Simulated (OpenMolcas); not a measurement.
# Rh²⁺ among point charges: CASSCF and CASPT2 levels and susceptibility, part 2 of 2

How does a field of 6 point charges split the states of Rh²⁺, and what χT follows?

OpenMolcas 26.06; ANO-RCC-VTZP, DKH2, active space 7 electrons in 5 orbitals (4d), orbitals: per spin and parity. Surroundings: 6 point charges of -1.7 e arranged as an octahedron (Oh), 2.27 Å from the ion. The steps go on from the part before.

### 6 CASPT2: IPEA 0.25, imaginary shift 0.1 (closed shells correlated: 4s 4p)

a.inp reads:

```
>>> COPY JOB001 $Project.JobIph
&CASPT2
Multistate=10 1 2 3 4 5 6 7 8 9 10
NoMult
Frozen=8 6
IPEA=0.25
Imaginary=0.1
MaxIter=60
WThr=0.0 0.3 0.05
PrWF=0.5
NoMix
>>> COPY JOB002 $Project.JobIph
&CASPT2
Multistate=40 1 2 3 4 5 6 7 8 9 10 11 12 13 14 15 16 17 18 19 20 21 22
23 24 25 26 27 28 29 30 31 32 33 34 35 36 37 38 39 40
NoMult
Frozen=8 6
IPEA=0.25
Imaginary=0.1
MaxIter=60
WThr=0.0 0.3 0.05
PrWF=0.5
NoMix
```

The log of the run:

```text
Orbital specifications:
      -----------------------

      Symmetry species                           1   2
                                                ag  au
      Frozen orbitals                            8   6
      Inactive orbitals                          1   3
      Active orbitals                            5   0
      Secondary orbitals                        22  23
      Deleted orbitals                           0   0
      Number of basis functions                 36  32
Type of calculation                        SS-CASPT2
      Fock operator                              state-specific
      IPEA shift                                 0.25
      Real shift                                 0.00
      Imaginary shift                            0.10
      The input orbitals will be transformed to quasi-canonical
Reference energy:       -4784.4059043852
      E2 (Non-variational):      -0.4723528182
      Shift correction:          -0.0001995204
      E2 (Variational):          -0.4725523386
      Total energy:           -4784.8784567238
      Residual norm:              0.0000003366
      Reference weight:           0.92364
      Contributions to the CASPT2 correlation energy
      Active & Virtual Only:         -0.1646328718
      One Inactive Excited:          -0.2134941287
      Two Inactive Excited:          -0.0942258177
Reference energy:       -4784.4059043852
      E2 (Non-variational):      -0.4720724729
      Shift correction:          -0.0001981987
      E2 (Variational):          -0.4722706716
      Total energy:           -4784.8781750568
      Residual norm:              0.0000003226
      Reference weight:           0.92378
      Contributions to the CASPT2 correlation energy
      Active & Virtual Only:         -0.1644625134
      One Inactive Excited:          -0.2134334605
      Two Inactive Excited:          -0.0941764990
::    CASPT2 Root  1     Total energy:  -4784.87845672
::    CASPT2 Root  2     Total energy:  -4784.87817506
::    CASPT2 Root  3     Total energy:  -4784.87817180
::    CASPT2 Root  4     Total energy:  -4784.85722954
::    CASPT2 Root  5     Total energy:  -4784.85676606
::    CASPT2 Root  6     Total energy:  -4784.85689431
::    CASPT2 Root  7     Total energy:  -4784.82882997
::    CASPT2 Root  8     Total energy:  -4784.81381698
::    CASPT2 Root  9     Total energy:  -4784.81378014
::    CASPT2 Root 10     Total energy:  -4784.81379235
Orbital specifications:
      -----------------------

      Symmetry species                           1   2
                                                ag  au
      Frozen orbitals                            8   6
      Inactive orbitals                          1   3
      Active orbitals                            5   0
      Secondary orbitals                        22  23
      Deleted orbitals                           0   0
      Number of basis functions                 36  32
Type of calculation                        SS-CASPT2
      Fock operator                              state-specific
      IPEA shift                                 0.25
      Real shift                                 0.00
      Imaginary shift                            0.10
      The input orbitals will be transformed to quasi-canonical
Reference energy:       -4784.3488433776
      E2 (Non-variational):      -0.4780504067
      Shift correction:          -0.0001909720
      E2 (Variational):          -0.4782413788
      Total energy:           -4784.8270847563
      Residual norm:              0.0000007403
      Reference weight:           0.92324
      Contributions to the CASPT2 correlation energy
      Active & Virtual Only:         -0.1688049438
      One Inactive Excited:          -0.2135946001
      Two Inactive Excited:          -0.0956508628
Reference energy:       -4784.3488433776
      E2 (Non-variational):      -0.4781081721
      Shift correction:          -0.0001912278
      E2 (Variational):          -0.4782993999
      Total energy:           -4784.8271427774
      Residual norm:              0.0000009005
      Reference weight:           0.92321
      Contributions to the CASPT2 correlation energy
      Active & Virtual Only:         -0.1688131841
      One Inactive Excited:          -0.2136432808
      Two Inactive Excited:          -0.0956517072
::    CASPT2 Root  1     Total energy:  -4784.82708476
::    CASPT2 Root  2     Total energy:  -4784.82714278
::    CASPT2 Root  3     Total energy:  -4784.81539376
::    CASPT2 Root  4     Total energy:  -4784.81535905
::    CASPT2 Root  5     Total energy:  -4784.81538884
::    CASPT2 Root  6     Total energy:  -4784.81410290
::    CASPT2 Root  7     Total energy:  -4784.81435910
::    CASPT2 Root  8     Total energy:  -4784.81440378
::    CASPT2 Root  9     Total energy:  -4784.80230400
::    CASPT2 Root 10     Total energy:  -4784.80275647
::    CASPT2 Root 11     Total energy:  -4784.80273251
::    CASPT2 Root 12     Total energy:  -4784.80206295
::    CASPT2 Root 13     Total energy:  -4784.78826813
::    CASPT2 Root 14     Total energy:  -4784.78813256
::    CASPT2 Root 15     Total energy:  -4784.78815084
::    CASPT2 Root 16     Total energy:  -4784.78598673
::    CASPT2 Root 17     Total energy:  -4784.78595102
::    CASPT2 Root 18     Total energy:  -4784.78587280
::    CASPT2 Root 19     Total energy:  -4784.78090832
::    CASPT2 Root 20     Total energy:  -4784.78137914
::    CASPT2 Root 21     Total energy:  -4784.77255007
::    CASPT2 Root 22     Total energy:  -4784.77254786
::    CASPT2 Root 23     Total energy:  -4784.77268114
::    CASPT2 Root 24     Total energy:  -4784.76751022
::    CASPT2 Root 25     Total energy:  -4784.76752714
::    CASPT2 Root 26     Total energy:  -4784.76763442
::    CASPT2 Root 27     Total energy:  -4784.76748151
::    CASPT2 Root 28     Total energy:  -4784.76751739
::    CASPT2 Root 29     Total energy:  -4784.74477655
::    CASPT2 Root 30     Total energy:  -4784.74449494
```

This run took 7.2 s in all on 1 thread of Arm Neoverse V1, shared host.

SS-CASPT2: lowest energy less the reference's lowest, -0.4724 hartree; reference weights 0.914 to 0.926.

Spin-free states, with their symmetry labels:

```csv
state,degeneracy,E (cm-1),free-ion L (%)
4T1,3,0,F (98)
4T2,3,4676,F (100)
4A2,1,10850,F (100)
2E,2,11227,G (59)
2T1,3,13802,G (71)
2T2,3,14042,G (86)
4T1,3,14150,P (98)
2T1,3,16625,P (68)
2A1,1,16672,G (100)
2T2,3,19771,H (72)
2T1,3,20264,H (79)
2E,2,21316,H (66)
2T2,3,23193,D (74)
2T1,3,24298,H (63)
2E,2,24311,D (56)
2T2,3,29341,F (97)
2T1,3,30292,F (94)
2A2,1,30350,F (100)
2E,2,46177,D (100)
2T2,3,46707,D (97)
```

With spin-orbit coupling:

```
E (cm-1)  Degeneracy  Label  2S+1               g
       0           2     Γ6     4  4.75 4.75 4.75
     670           4     Γ8     4                
    1820           4     Γ8     4                
    2520           2     Γ7     4  0.29 0.29 0.29
    6150           4     Γ8     4                
    6150           2     Γ6     4  2.77 2.77 2.77
    6610           4     Γ8     4                
    6940           2     Γ7     4  2.23 2.23 2.23
   12530           4     Γ8     2                
   12780           4     Γ8     4                
   14540           4     Γ8     2                
   14950           4     Γ8     2                
   15070           2     Γ7     4  2.49 2.49 2.49
   15240           4     Γ8     4                
   15940           2     Γ6     2  0.43 0.43 0.43
   16370           4     Γ8     2                
   16430           2     Γ6     4  1.84 1.84 1.84
   16740           2     Γ7     2  1.44 1.44 1.44
   17970           2     Γ6     2  1.24 1.24 1.24
   19040           4     Γ8     2                
   20330           2     Γ6     2  1.72 1.72 1.72
   21180           2     Γ7     2  2.67 2.67 2.67
   21710           4     Γ8     2                
   21860           2     Γ6     2  2.85 2.85 2.85
```

Powder χT (cm³ K/mol): 2.13 at 2 K, 2.15 at 5 K, 2.18 at 10 K, 2.24 at 20 K, 2.42 at 50 K, 2.71 at 100 K, 3.01 at 150 K, 3.27 at 200 K, 3.50 at 250 K, 3.69 at 300 K.

A ligand-field fit to the states below 45000 cm-1 gives 10Dq = 5131 cm-1, B = 661 cm-1 and C = 3348 cm-1 (C/B = 5.07), with a deviation of 391 cm-1.

### 7 The methods side by side

A. CASSCF
B. SS-CASPT2, IPEA 0.25, imaginary shift 0.1 (closed shells correlated: 4s 4p)

```csv
method,ground state,first state of that spin (cm-1),first gap with spin-orbit (cm-1),χT at 300 K
A,4T1,4T2 4497,667.4,3.71
B,4T1,4T2 4676,674.0,3.69
```

### 8 Results

This closing draws on all 2 parts.

| quantity | value |
| --- | --- |
| method | SS-CASPT2, IPEA 0.25, imaginary shift 0.1 (closed shells correlated: 4s 4p) |
| spin-free ground state | 4T1, 3-fold in its orbital part |
| first state of the same spin within the active space | 4T2 at 4680 cm⁻¹ |
| lowest level | 2-fold Γ6, g = 4.75, 4.75, 4.75 |
| next level | 674.0 cm⁻¹ |
| χT at 300 K | 3.69 cm³ K/mol |
| effective moment at 300 K | 5.43 μB |

Cost by method:

```csv
method,time of its own steps,time with the reference
A. CASSCF,11 s,11 s
"B. SS-CASPT2, IPEA 0.25, imaginary shift 0.1, +4s 4p",7.2 s,18 s
```

Times are of one thread on a shared host.

**Reading.** The spin-free ground state (4T1) comes to 98 % from free-ion F terms and keeps the highest spin of the shell. χT at 300 K is 3.69, against 1.88 cm³ K/mol for the spin alone, so orbital moment adds to it. An active space of the d shell alone favours high spin; real ions in strong fields can be low spin. A ligand-field fit to the states below 45000 cm-1 gives 10Dq = 5131 cm-1, B = 661 cm-1 and C = 3348 cm-1 (C/B = 5.07), with a deviation of 391 cm-1. CASPT2 does not keep the components of a term degenerate, and the means are used. The field of point charges can differ much from that of real complexes. With metal d orbitals alone active, the gaps between spin states are rough; where two lie within a few thousand cm-1, their order is open. Point charges carry no covalency, so the field is a model and not that of real ligands.
